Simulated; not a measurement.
# Ga2P: one candidate of a structure search, part 2 of 4

The task: take a trial cell of Ga2P to zero force and stress.

DFT PBE, scalar-relativistic, plane waves, PAW. Earlier steps stand in the parts before.

### 3 Coarse relaxation

Contents of input.yaml:

```yaml
crystal:
  lattice:
    - [2.94834652, 0.0, 0.0]
    - [-1.47417326, 2.55334298, 0.0]
    - [0.0, 0.0, 20.23786383]
  atoms:
    - { symbol: Ga, position: [0.33333333, 0.66666667, 0.93634301] }
    - { symbol: Ga, position: [0.33333333, 0.66666667, 0.56365699] }
    - { symbol: Ga, position: [0.66666667, 0.33333333, 0.06365699] }
    - { symbol: Ga, position: [0.66666667, 0.33333333, 0.43634301] }
    - { symbol: P, position: [0.0, 0.0, 0.0] }
    - { symbol: P, position: [0.0, 0.0, 0.5] }
basis:
  ecutwfc: 420
kpoints:
  mp_grid: { grid: [6, 6, 1] }
hamiltonian:
  xc: pbe
scf:
  occupations: { method: gaussian, width: 0.1 }
  lower_state_search: "off"
output:
  forces: true
  stress: true
  eigenvalues: true
relax:
  adjacent_minimum: "off"
  f_tol: 0.04
  max_steps: 70
  cell: { stress_tol: 0.4 }
```

Started as:

```
> dft run input.yaml --threads 1 --pin off --max-ram 2560MiB --backend cpu --events-out ev --progress --plain --runs-dir out
```

What it wrote:

```text
Warning: RAYON_NUM_THREADS=1 ignored (pool sized by the plan → 1); use --threads N
Engine: dft, aarch64-unknown-linux-gnu
Pseudopotentials: kind: paw
Pseudopotential: Ga, paw, valence charge 13, recommended cutoff 420 eV (normal), Ga.paw
Pseudopotential: P, paw, valence charge 5, recommended cutoff 420 eV (normal), P.paw
Functional definition: PBE
  parameter kappa = 0.804
  parameter beta = 0.06672455060314922
  exchange = pbe_x(kappa = kappa, mu = beta*pi^2/3)
  correlation = pbe_c(beta = beta)
Crystal: 6 atoms, lattice volume = 152.353 Å³
Basis set: ecut = 420 eV, 2923 PW (Γ), exchange–correlation on 40×40×288 points (8 copies of the dense FFT grid, shifted against one another)
Bands: 38, of which v1, the nominal top of the filled ones, is band 31 counted from 1 (30 counted from 0)
Symmetry: 24 space group operations
Space group: P63/mmc (ITA 194), of the structure as read, at distance tolerance 5.3e-5 Å
k-points: 7 of 36
Non-local potential: Ga, projectors of the file, l = 0: 2, l = 1: 2, l = 2: 3, l = 3: 1
Non-local potential: P, projectors of the file, l = 0: 2, l = 1: 2, l = 2: 2
PAW form: soft (Blöchl's): semilocal exchange-correlation on the pseudo side does not see the compensation charge
PAW one-centre angular grid: Ga, 590 points (default); XC on 64 Gauss nodes
PAW one-centre angular grid: P, 110 points (default); XC on 64 Gauss nodes
Initial density: superposition of atomic densities (neutral atoms: chi_scale 0, normalization atom), corrected by the library's trained network
Initial wavefunctions: pseudopotential atomic-orbital guess
Functional: x = pbe(κ = 0.804, μ = 0.2195149727645171), c = pbe(β = 0.06672455060314922)
SCF iter   1: F=—  HF=-16633.062488 eV  |F-HF|=—  |Δ(HF+E_count)|=         —  Δρ=1.05e-2  dr2=5.77e-1  ethr=1.77e-3  ⟨swp⟩=9.4  Hψ=1436  notcnv=0  defer=3
preconditioner: auto → LDOS  [insulator: Δε(μ)=0.258 eV  Ē_g=15.303 eV  σ=0.100 eV  W_gap=0.89  n_scr=14 (ndim 8)  ℏωp=23.7 eV  f_vac=0.396  D(μ)=3.43/eV (n_scr^D=12)  ε∞_Penn≈3.4  β→1.0]
SCF iter   2: F=—  HF=-16633.071803 eV  |F-HF|=—  |Δ(HF+E_count)|=   9.32e-3  Δρ=9.08e-3  dr2=5.72e-1  ethr=9.30e-4  ⟨swp⟩=3.0  Hψ=438  notcnv=0  defer=18
SCF iter   3: F=—  HF=-16633.004979 eV  |F-HF|=—  |Δ(HF+E_count)|=   6.68e-2  Δρ=9.81e-4  dr2=2.04e-3  ethr=9.22e-4  ⟨swp⟩=2.1  Hψ=292  notcnv=0  defer=18
SCF iter   4: F=—  HF=-16633.007814 eV  |F-HF|=—  |Δ(HF+E_count)|=   2.83e-3  Δρ=5.48e-4  dr2=1.54e-3  ethr=3.28e-6  ⟨swp⟩=3.1  Hψ=587  notcnv=0  defer=18
SCF iter   5: F=—  HF=-16633.007795 eV  |F-HF|=—  |Δ(HF+E_count)|=   1.93e-5  Δρ=1.97e-4  dr2=7.28e-5  ethr=2.49e-6  ⟨swp⟩=1.7  Hψ=338  notcnv=0  defer=18
SCF iter   6: F=—  HF=-16633.007845 eV  |F-HF|=—  |Δ(HF+E_count)|=   4.98e-5  Δρ=1.24e-4  dr2=2.31e-5  ethr=1.17e-7  ⟨swp⟩=2.1  Hψ=505  notcnv=0  defer=18
SCF iter   7: F=—  HF=-16633.007846 eV  |F-HF|=—  |Δ(HF+E_count)|=   1.44e-6  Δρ=4.16e-5  dr2=2.15e-6  ethr=3.72e-8  ⟨swp⟩=2.4  Hψ=538  notcnv=0  defer=18
SCF iter   8: F=—  HF=-16633.007848 eV  |F-HF|=—  |Δ(HF+E_count)|=   1.85e-6  Δρ=1.50e-5  dr2=5.19e-7  ethr=3.47e-9  ⟨swp⟩=2.3  Hψ=469  notcnv=0  defer=18
SCF iter   9: F=-16633.007848 eV  HF=-16633.007848 eV  |F-HF|=4.40e-9  |Δ(HF+E_count)|=   3.43e-8  Δρ=2.00e-6  dr2=4.20e-9  ethr=1.61e-10  ⟨swp⟩=12.0  Hψ=1752  notcnv=0
SCF 1 converged in 9 iterations: F = -16633.007848 eV  dr2 = 4.20e-9
relax step   1: F+E_penalty+E_count = -16633.00784785 eV  Δ(F+E_penalty+E_count) = +0.000e0 eV  max|allowed force component| = 7.144e0 eV/Å  Δτ_max = 0.0000 Å  P = +40.406 GPa  Ω = 152.353 Å³  (9 SCF iters, dr2 threshold 1.00e-7 eV, accepted)
Crystal: 6 atoms, lattice volume = 171.007 Å³
Basis set: ecut = 420 eV, 3297 PW (Γ), exchange–correlation on 40×40×288 points (8 copies of the dense FFT grid, shifted against one another)
Initial density: handed on by an earlier stage of this run
Initial wavefunctions: those handed on with the density
iter 1 solved again at ethr=1.52e-3 eV; its pass at ethr=3.10e-3 eV (dr2=9.42e-1 eV) is discarded
SCF iter   1: F=—  HF=-16639.088355 eV  |F-HF|=—  |Δ(HF+E_count)|=         —  Δρ=1.40e-2  dr2=9.43e-1  ethr=1.52e-3  ⟨swp⟩=1.3  Hψ=1665  notcnv=0
preconditioner: auto → LDOS  [insulator: Δε(μ)=0.558 eV  Ē_g=14.755 eV  σ=0.100 eV  W_gap=0.73  n_scr=14 (ndim 8)  ℏωp=22.4 eV  f_vac=0.386  D(μ)=2.25/eV (n_scr^D=10)  ε∞_Penn≈3.3  β→1.0]
SCF iter   2: F=—  HF=-16638.895864 eV  |F-HF|=—  |Δ(HF+E_count)|=   1.92e-1  Δρ=8.51e-3  dr2=1.18e-1  ethr=1.52e-3  ⟨swp⟩=3.6  Hψ=638  notcnv=0  defer=2
SCF iter   3: F=—  HF=-16638.861123 eV  |F-HF|=—  |Δ(HF+E_count)|=   3.47e-2  Δρ=3.81e-3  dr2=3.10e-2  ethr=1.91e-4  ⟨swp⟩=2.6  Hψ=573  notcnv=0  defer=12
SCF iter   4: F=—  HF=-16638.845108 eV  |F-HF|=—  |Δ(HF+E_count)|=   1.60e-2  Δρ=9.08e-4  dr2=8.37e-3  ethr=5.01e-5  ⟨swp⟩=2.0  Hψ=478  notcnv=0  defer=12
SCF iter   5: F=—  HF=-16638.843303 eV  |F-HF|=—  |Δ(HF+E_count)|=   1.80e-3  Δρ=3.19e-4  dr2=7.25e-4  ethr=1.35e-5  ⟨swp⟩=2.6  Hψ=400  notcnv=0  defer=12
SCF iter   6: F=—  HF=-16638.843228 eV  |F-HF|=—  |Δ(HF+E_count)|=   7.50e-5  Δρ=9.97e-5  dr2=9.10e-5  ethr=1.17e-6  ⟨swp⟩=2.3  Hψ=369  notcnv=0  defer=12
SCF iter   7: F=—  HF=-16638.843203 eV  |F-HF|=—  |Δ(HF+E_count)|=   2.55e-5  Δρ=3.18e-5  dr2=3.57e-6  ethr=1.47e-7  ⟨swp⟩=2.3  Hψ=339  notcnv=0  defer=12
iter 8 did not close the SCF: its close was put off until two iterations running show no level that it waits for move by more than its bar (scf_convergence_deferred on its scf_iter line)
SCF iter   8: F=-16638.843204 eV  HF=-16638.843204 eV  |F-HF|=8.19e-8  |Δ(HF+E_count)|=   6.79e-7  Δρ=5.65e-6  dr2=9.27e-8  ethr=9.68e-10  ⟨swp⟩=12.4  Hψ=1600  notcnv=0
iter 9 did not close the SCF: its close was put off until two iterations running show no level that it waits for move by more than its bar (scf_convergence_deferred on its scf_iter line)
SCF iter   9: F=-16638.843204 eV  HF=-16638.843204 eV  |F-HF|=1.95e-9  |Δ(HF+E_count)|=   1.11e-7  Δρ=8.74e-7  dr2=1.30e-9  ethr=1.50e-10  ⟨swp⟩=3.1  Hψ=906  notcnv=0
SCF iter  10: F=-16638.843204 eV  HF=-16638.843204 eV  |F-HF|=2.91e-11  |Δ(HF+E_count)|=   2.28e-9  Δρ=9.61e-8  dr2=1.86e-11  ethr=2.09e-12  ⟨swp⟩=1.4  Hψ=708  notcnv=0
SCF 2 converged in 10 iterations: F = -16638.843204 eV  dr2 = 1.86e-11
relax step   2: F+E_penalty+E_count = -16638.84320364 eV  Δ(F+E_penalty+E_count) = -5.835e0 eV  max|allowed force component| = 3.358e0 eV/Å  Δτ_max = 0.1279 Å  P = +16.884 GPa  Ω = 171.007 Å³  energy of the carried Pulay correction = -5.542e-3 eV  (10 SCF iters, dr2 threshold 6.00e-7 eV, accepted)
Crystal: 6 atoms, lattice volume = 183.455 Å³
Basis set: ecut = 420 eV, 3553 PW (Γ), exchange–correlation on 40×40×288 points (8 copies of the dense FFT grid, shifted against one another)
iter 1 solved again at ethr=1.03e-3 eV; its pass at ethr=3.10e-3 eV (dr2=6.36e-1 eV) is discarded
SCF iter   1: F=—  HF=-16640.875460 eV  |F-HF|=—  |Δ(HF+E_count)|=         —  Δρ=1.10e-2  dr2=6.28e-1  ethr=1.03e-3  ⟨swp⟩=1.3  Hψ=1606  notcnv=0
preconditioner: auto → LDOS  [metal: Δε(μ)=0.015 eV  Ē_g=14.169 eV  σ=0.100 eV  W_gap=0.09  n_scr=14 (ndim 8)  ℏωp=21.6 eV  f_vac=0.369  D(μ)=5.53/eV (n_scr^D=22)  β→1.0]
SCF iter   2: F=—  HF=-16640.800274 eV  |F-HF|=—  |Δ(HF+E_count)|=   7.52e-2  Δρ=6.34e-3  dr2=6.42e-2  ethr=1.01e-3  ⟨swp⟩=3.3  Hψ=431  notcnv=0
SCF iter   3: F=—  HF=-16640.788596 eV  |F-HF|=—  |Δ(HF+E_count)|=   1.17e-2  Δρ=2.47e-3  dr2=5.88e-2  ethr=1.04e-4  ⟨swp⟩=2.1  Hψ=548  notcnv=0  defer=6
SCF iter   4: F=—  HF=-16640.783337 eV  |F-HF|=—  |Δ(HF+E_count)|=   5.26e-3  Δρ=9.81e-4  dr2=7.03e-3  ethr=9.49e-5  ⟨swp⟩=1.3  Hψ=278  notcnv=0  defer=6
SCF iter   5: F=—  HF=-16640.782997 eV  |F-HF|=—  |Δ(HF+E_count)|=   3.40e-4  Δρ=2.92e-4  dr2=2.24e-4  ethr=1.13e-5  ⟨swp⟩=2.0  Hψ=319  notcnv=0  defer=6
SCF iter   6: F=—  HF=-16640.783002 eV  |F-HF|=—  |Δ(HF+E_count)|=   5.23e-6  Δρ=1.53e-4  dr2=1.41e-4  ethr=3.62e-7  ⟨swp⟩=2.0  Hψ=440  notcnv=0  defer=6
SCF iter   7: F=—  HF=-16640.782987 eV  |F-HF|=—  |Δ(HF+E_count)|=   1.48e-5  Δρ=3.84e-5  dr2=9.01e-6  ethr=2.28e-7  ⟨swp⟩=2.4  Hψ=334  notcnv=0  defer=6
SCF iter   8: F=—  HF=-16640.782987 eV  |F-HF|=—  |Δ(HF+E_count)|=   5.15e-9  Δρ=1.25e-5  dr2=6.26e-7  ethr=1.45e-8  ⟨swp⟩=2.1  Hψ=335  notcnv=0  defer=6
iter 9 did not close the SCF: its close was put off until two iterations running show no level that it waits for move by more than its bar (scf_convergence_deferred on its scf_iter line)
SCF iter   9: F=-16640.782987 eV  HF=-16640.782987 eV  |F-HF|=1.72e-7  |Δ(HF+E_count)|=   4.27e-8  Δρ=5.13e-6  dr2=2.03e-7  ethr=9.68e-10  ⟨swp⟩=10.7  Hψ=1253  notcnv=0
iter 10 did not close the SCF: its close was put off until two iterations running show no level that it waits for move by more than its bar (scf_convergence_deferred on its scf_iter line)
SCF iter  10: F=-16640.782987 eV  HF=-16640.782987 eV  |F-HF|=9.30e-9  |Δ(HF+E_count)|=   2.10e-8  Δρ=1.03e-6  dr2=9.62e-9  ethr=3.28e-10  ⟨swp⟩=3.0  Hψ=867  notcnv=0
SCF iter  11: F=-16640.782987 eV  HF=-16640.782987 eV  |F-HF|=1.03e-9  |Δ(HF+E_count)|=  7.57e-10  Δρ=4.31e-7  dr2=1.31e-9  ethr=1.55e-11  ⟨swp⟩=1.4  Hψ=765  notcnv=0
SCF 3 converged in 11 iterations: F = -16640.782987 eV  dr2 = 1.31e-9
relax step   3: F+E_penalty+E_count = -16640.78298718 eV  Δ(F+E_penalty+E_count) = -1.940e0 eV  max|allowed force component| = 1.113e0 eV/Å  Δτ_max = 0.1410 Å  P = +6.134 GPa  Ω = 183.455 Å³  energy of the carried Pulay correction = -8.900e-3 eV  (11 SCF iters, dr2 threshold 6.00e-7 eV, accepted)
[... from here on, the SCF cycles and remarks between the steps are left out ...]
relax step   4: F+E_penalty+E_count = -16641.25884019 eV  Δ(F+E_penalty+E_count) = -4.759e-1 eV  max|allowed force component| = 5.152e-1 eV/Å  Δτ_max = 0.0329 Å  P = +2.024 GPa  Ω = 197.317 Å³  energy of the carried Pulay correction = -1.236e-2 eV  (8 SCF iters, dr2 threshold 6.00e-7 eV, accepted)
relax step   5: F+E_penalty+E_count = -16641.48378324 eV  Δ(F+E_penalty+E_count) = -2.249e-1 eV  max|allowed force component| = 3.024e-1 eV/Å  Δτ_max = 0.0991 Å  P = -0.261 GPa  Ω = 198.293 Å³  energy of the carried Pulay correction = -1.260e-2 eV  (8 SCF iters, dr2 threshold 6.00e-7 eV, accepted)
relax step   6: F+E_penalty+E_count = -16641.57639712 eV  Δ(F+E_penalty+E_count) = -9.261e-2 eV  max|allowed force component| = 6.138e-1 eV/Å  Δτ_max = 0.1968 Å  P = -3.042 GPa  Ω = 191.006 Å³  energy of the carried Pulay correction = -1.082e-2 eV  (7 SCF iters, dr2 threshold 6.00e-7 eV, accepted)
relax step   7: F+E_penalty+E_count = -16641.71986392 eV  Δ(F+E_penalty+E_count) = -1.435e-1 eV  max|allowed force component| = 8.936e-2 eV/Å  Δτ_max = 0.0768 Å  P = -1.383 GPa  Ω = 189.116 Å³  energy of the carried Pulay correction = -1.035e-2 eV  (6 SCF iters, dr2 threshold 6.00e-7 eV, accepted)
relax step   8: F+E_penalty+E_count = -16641.80307618 eV  Δ(F+E_penalty+E_count) = -8.321e-2 eV  max|allowed force component| = 1.178e-1 eV/Å  Δτ_max = 0.1191 Å  P = -1.021 GPa  Ω = 174.030 Å³  energy of the carried Pulay correction = -6.381e-3 eV  (7 SCF iters, dr2 threshold 6.00e-7 eV, accepted)
relax step   9: F+E_penalty+E_count = -16641.82089688 eV  Δ(F+E_penalty+E_count) = -1.782e-2 eV  max|allowed force component| = 5.241e-3 eV/Å  Δτ_max = 0.0148 Å  P = -0.265 GPa  Ω = 168.706 Å³  energy of the carried Pulay correction = -4.893e-3 eV  (6 SCF iters, dr2 threshold 6.00e-7 eV, accepted)
relax step  10: F+E_penalty+E_count = -16641.82397210 eV  Δ(F+E_penalty+E_count) = -3.075e-3 eV  max|allowed force component| = 7.295e-3 eV/Å  Δτ_max = 0.0194 Å  P = +0.031 GPa  Ω = 165.522 Å³  energy of the carried Pulay correction = -3.980e-3 eV  (6 SCF iters, dr2 threshold 4.09e-7 eV, accepted)
Basis set: ecut = 420 eV, 3189 PW (Γ), exchange–correlation on 48×48×288 points (8 copies of the dense FFT grid, shifted against one another)
Initial wavefunctions: pseudopotential atomic-orbital guess (no wavefunctions were taken with the density)
iter 1 solved again at ethr=1.18e-6 eV; its pass at ethr=3.10e-3 eV (dr2=7.32e-4 eV) is discarded
SCF iter   1: F=—  HF=-16641.807913 eV  |F-HF|=—  |Δ(HF+E_count)|=         —  Δρ=8.10e-4  dr2=1.61e-4  ethr=1.18e-6  ⟨swp⟩=3.3  Hψ=1821  notcnv=0
preconditioner: auto → LDOS  [insulator: Δε(μ)=0.620 eV  Ē_g=13.795 eV  σ=0.100 eV  W_gap=0.63  n_scr=14 (ndim 8)  ℏωp=22.7 eV  f_vac=0.283  D(μ)=3.41/eV (n_scr^D=12)  ε∞_Penn≈3.7  β→1.0]
SCF iter   2: F=—  HF=-16641.826636 eV  |F-HF|=—  |Δ(HF+E_count)|=   1.87e-2  Δρ=1.15e-4  dr2=2.93e-4  ethr=2.59e-7  ⟨swp⟩=3.4  Hψ=569  notcnv=0
SCF iter   3: F=—  HF=-16641.825588 eV  |F-HF|=—  |Δ(HF+E_count)|=   1.05e-3  Δρ=1.16e-4  dr2=2.07e-5  ethr=2.59e-7  ⟨swp⟩=3.7  Hψ=538  notcnv=0
SCF iter   4: F=—  HF=-16641.826053 eV  |F-HF|=—  |Δ(HF+E_count)|=   4.65e-4  Δρ=7.06e-5  dr2=1.32e-5  ethr=3.34e-8  ⟨swp⟩=3.6  Hψ=522  notcnv=0
SCF iter   5: F=—  HF=-16641.826522 eV  |F-HF|=—  |Δ(HF+E_count)|=   4.70e-4  Δρ=7.55e-6  dr2=1.07e-7  ethr=2.13e-8  ⟨swp⟩=3.4  Hψ=480  notcnv=0
SCF iter   6: F=—  HF=-16641.826563 eV  |F-HF|=—  |Δ(HF+E_count)|=   4.09e-5  Δρ=4.12e-6  dr2=7.24e-8  ethr=1.72e-10  ⟨swp⟩=2.4  Hψ=484  notcnv=0
SCF iter   7: F=-16641.826563 eV  HF=-16641.826563 eV  |F-HF|=1.26e-8  |Δ(HF+E_count)|=   3.69e-8  Δρ=7.31e-7  dr2=2.31e-9  ethr=6.19e-12  ⟨swp⟩=7.1  Hψ=1373  notcnv=0
SCF 11 converged in 7 iterations: F = -16641.826563 eV  dr2 = 2.31e-9
relax step  11: F+E_penalty+E_count = -16641.82656329 eV  Δ(F+E_penalty+E_count) = -2.591e-3 eV  max|allowed force component| = 6.946e-3 eV/Å  Δτ_max = 0.0000 Å  P = +0.019 GPa  Ω = 165.522 Å³  stress off target by 2.91e-2 GPa  SCF on the basis re-selected at this cell (its energy is not comparable with the rows above)  (7 SCF iters)
basis re-selected at this cell: Δ(F+E_penalty+E_count) = -2.591e-3 eV, ΔP = -0.012 GPa vs the last step (what re-selecting the basis moved, of the pressure what is left beyond the Pulay correction that the steps carried, after the strain that the cell walked since its last selection, with what the two solves' SCF thresholds leave and, on support functions, any second-order correction that the steps lacked; it is no measure of the basis error at this ecutwfc). The dense FFT grid was sized anew with the basis: this SCF ran on 24×24×144 points, the steps before it on 20×20×144, so part of this shift can come from that change (see relax.cell in the input reference). This SCF's stress stands 2.91e-2 GPa from its target on what of the cell is left free (relax.cell.stress_tol is 4.00e-1 GPa) and its largest allowed force component is 6.95e-3 eV/Å (relax.f_tol is 4.00e-2 eV/Å): within both
SCF converged after 7 iterations
Free energy (F): -16641.826563 eV
Harris-Foulkes:  -16641.826563 eV  (|F-HF|=1.26e-8)
Internal energy: -16641.809483 eV  (E = F + TS)
E sigma→0 (E₀):  -16641.818023 eV
Entropy (-TS):   -0.017081 eV (-2.847 meV/atom)
Fermi energy:    5.067499 eV
--- Per-component energies (eV) ---
  E_band       = -404.401986
  E_kinetic    = 594.717909
  E_local      = -13001.344974  (includes V_loc(G=0)·N_el)
  E_nonlocal   = 1755.903308
  E_hartree    = 6116.329208
  E_xc         = -398.518592
  E_vxc        = -351.238271  (∫ρ·V_xc dr)
  E_paw        = -9079.227461  (= ΣΔE_a)
  E_vpaw       = -1635.102972  (= ΣTr[D̂ρ^β])
  E_aug_tail   = -0.000433  (compensation charges beyond the density's cutoff)
  E_ewald      = -2629.668447
  E_smearing   = -0.017081  (= −TS)
  E_closure    = 0.000000  (closes the sum)
  Σ components = -16641.826563   (vs F -16641.826563, Δ=0.00e0)
--- Forces (eV/Å), atoms counted from 1 ---
  atom   1  Ga    -0.00000000     0.00000000    -0.00694612
  atom   2  Ga    -0.00000000     0.00000000     0.00694612
  atom   3  Ga    -0.00000000    -0.00000000     0.00694612
  atom   4  Ga     0.00000000    -0.00000000    -0.00694612
  atom   5  P     -0.00000000    -0.00000000     0.00000000
  atom   6  P      0.00000000    -0.00000000     0.00000000
  max |Σ_I F_I| component: 9.25e-17 eV/Å
--- Stress (GPa, compression-positive) ---
        0.013972       0.000000      -0.000000
        0.000000       0.013972      -0.000000
       -0.000000      -0.000000       0.029065
  P = ⅓ Tr σ = 0.0190 GPa (0.190 kbar)
--- Band table (eV; the first three rows and the last of 7) ---
  k-point 0: bands = ["-10.0865", "-10.0865", "-10.0533", "-10.0533", "-10.0195", "-10.0195", "-10.0195", "-10.0195", "-10.0188", "-10.0188", "-10.0188", "-10.0188", "-9.9054", "-9.9054", "-9.9054", "-9.9054", "-9.9042", "-9.9042", "-9.9042", "-9.9042", "-8.7465", "-8.7465", "-4.6950", "-4.6926", "-1.7063", "-1.6890", "1.9194", "2.0090", "6.1751", "6.9517", "8.0640", "8.0640", "8.0640", "8.0640", "8.1606", "10.4574", "10.6016", "13.3911"]
  k-point 1: bands = ["-10.0655", "-10.0655", "-10.0511", "-10.0511", "-10.0275", "-10.0275", "-10.0053", "-10.0053", "-9.9740", "-9.9740", "-9.9732", "-9.9732", "-9.9581", "-9.9580", "-9.9414", "-9.9414", "-9.9130", "-9.9130", "-9.9103", "-9.9103", "-8.1557", "-8.1556", "-4.1028", "-4.1005", "-1.1474", "-1.1308", "2.4900", "2.5762", "5.0922", "5.1040", "6.8151", "7.1489", "7.1489", "7.5731", "8.6017", "9.8319", "10.2579", "11.1616"]
  k-point 2: bands = ["-10.1070", "-10.1070", "-10.0970", "-10.0970", "-10.0493", "-10.0493", "-10.0106", "-10.0106", "-9.9460", "-9.9459", "-9.9307", "-9.9307", "-9.9297", "-9.9296", "-9.9247", "-9.9247", "-9.8790", "-9.8790", "-9.8789", "-9.8789", "-6.5304", "-6.5304", "-2.3257", "-2.3235", "0.0931", "0.1004", "1.3775", "1.3874", "3.7794", "3.8259", "5.6165", "5.6659", "5.9518", "5.9519", "7.5911", "7.6483", "8.6460", "9.2530"]
  k-point 6: bands = ["-10.0591", "-10.0591", "-10.0142", "-10.0142", "-9.9966", "-9.9966", "-9.9966", "-9.9966", "-9.9518", "-9.9517", "-9.9514", "-9.9514", "-9.9491", "-9.9491", "-9.9491", "-9.9491", "-9.9189", "-9.9189", "-9.9189", "-9.9189", "-4.0411", "-4.0411", "-0.3977", "-0.3977", "-0.3975", "-0.3975", "1.6822", "1.6829", "3.0759", "3.0759", "3.0807", "3.0807", "5.6230", "5.6230", "5.6404", "5.6404", "5.8465", "5.8584"]
--- Relaxed structure (10 steps of the walk, 10 accepted, 1 SCFs on fresh bases) ---
  F+E_penalty+E_count = -16641.82656329 eV   max|allowed force component| = 6.946e-3 eV/Å   (the final SCF, on the basis selected at the relaxed cell)
  cell:  # Å, volume = 165.5224 Å³
    - [3.025745784615224, 2.2680899767949134e-33, -8.505337412980925e-33]
    - [-1.512872892307612, 2.620372714870463, -5.445685012252475e-33]
    - [-7.005819407284872e-32, -7.686940738548678e-32, 20.87667736293565]
  atoms:
    - { symbol: Ga, position: [0.3333333333333333, 0.6666666666666666, 0.9030275477512456] }
    - { symbol: Ga, position: [0.3333333333333333, 0.6666666666666666, 0.5969724522487538] }
    - { symbol: Ga, position: [0.6666666666666666, 0.3333333333333333, 0.09697245224875385] }
    - { symbol: Ga, position: [0.6666666666666666, 0.3333333333333333, 0.403027547751246] }
    - { symbol: P, position: [1.3559468009352625e-32, -1.1837971130554749e-33, 3.4286691333604145e-19] }
    - { symbol: P, position: [-1.0478593483741795e-32, -7.689443194537305e-34, 0.49999999999999994] }
```

Run time: 38 s. Hardware: 1 thread of Arm Neoverse V2, shared host; peak memory 0.42 GiB.

Relaxation path:

```csv
step,E - E(step 1) (eV/cell),largest force component (eV/Å),pressure (GPa),volume (Å³)
1,0.0000,7.1440,40.41,152.35
2,-5.8354,3.3579,16.88,171.01
3,-7.7751,1.1128,6.13,183.46
4,-8.2510,0.5152,2.02,197.32
5,-8.4759,0.3024,-0.26,198.29
6,-8.5685,0.6138,-3.04,191.01
7,-8.7120,0.0894,-1.38,189.12
8,-8.7952,0.1178,-1.02,174.03
9,-8.8130,0.0052,-0.26,168.71
10,-8.8161,0.0073,0.03,165.52
11,-8.8187,0.0069,0.02,165.52
```

Step 1 is the start. Step 11 repeats the geometry before it on a plane-wave basis chosen anew for that cell, so its energy need not be comparable with the rows above.

|  | before | after | change |
| --- | --- | --- | --- |
| a (Å) | 2.948 | 3.026 | +2.6 % |
| b (Å) | 2.948 | 3.026 | +2.6 % |
| c (Å) | 20.238 | 20.877 | +3.2 % |
| volume (Å³/atom) | 25.39 | 27.59 | +8.6 % |
| shortest distance (Å) | 2.135 | 2.674 | +25.3 % |
| space group (0.01 Å) | P6_3/mmc | P6_3/mmc | same |


Forces and stress were held to the start's 24 operations: a distortion of lower symmetry was not tested.

[end of part 2 of 4]
